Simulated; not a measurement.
What does this script print? It uses the DFT code, driven from Python.

`POSCAR`
```text
BaTiO3
1.0
   3.98550000    0.00000000    0.00000000
   0.00000000    2.83690000    2.84515000
   0.00000000   -2.83690000    2.84515000
Ba Ti O
1 1 3
Direct
   0.00000000    0.00000000    0.00000000
   0.50000000    0.51240000    0.51240000
   0.00000000    0.48740000    0.48740000
   0.50000000    0.50524000    0.99184000
   0.50000000    0.99184000    0.50524000
```

`eps.py`:
```python
# -*- coding: utf-8 -*-
'''High-frequency dielectric tensor and Born charges of BaTiO3.'''

import dft as az
from ase.io import read
import numpy as np

params = {
    'kmesh': (6, 6, 6),
    'xc': 'LDA',
    'filling': 'fixed',
}

atoms = read('POSCAR', format='vasp')
cell = az.Crystal.from_ase(atoms)

# an insulator: whole occupations
base = (
    cell.calculation()
    .basis(41 * az.Ry)
    .pseudopotentials('paw')
    .kpoints(mesh=params['kmesh'])
    .functional(params['xc'])
    .occupations(params['filling'])  # no smearing
    .dielectric()
)
done = base.run(threads=1)
response = done.dielectric
eps = np.asarray(response.eps_inf)

print('eps_inf')
print(np.round(eps, 3) + 0.0)
for site, z in zip(done.lattice.sites, response.zstar_e):
    print(f'{site.symbol:2s} Z* trace/3 = {np.trace(z) / 3:+.3f} e')
print(f'charge neutrality missed by {response.zstar_sum_residual_pre_e:.4f} e before the sum rule')
```

`python eps.py` gives:
```text
eps_inf
[[6.644 0.    0.   ]
 [0.    6.466 0.   ]
 [0.    0.    6.352]]
Ba Z* trace/3 = +2.754 e
Ti Z* trace/3 = +6.940 e
O  Z* trace/3 = -3.286 e
O  Z* trace/3 = -3.204 e
O  Z* trace/3 = -3.204 e
charge neutrality missed by 0.0014 e before the sum rule
```

Notes:
- Spin is left out of this run.
- With fixed filling the reported Fermi level is the top filled level among the k-points of the SCF.
- Averages over directions belong to no single polarisation, least of all in layered crystals.
- Pressure is positive in compression.
- The starting cell is as deposited in a crystallographic database; the results hold for this polymorph, which needn't be the stable one.
- This is the electronic (clamped-ion) response; a semilocal gap that is too small tends to raise it. The typed mesh is that of the SCF; the response is solved on denser meshes that the run picks.
- Timing: 4.3 min on 1 thread of Arm Neoverse V1, with other jobs on the host, peak memory 1.6 GiB.
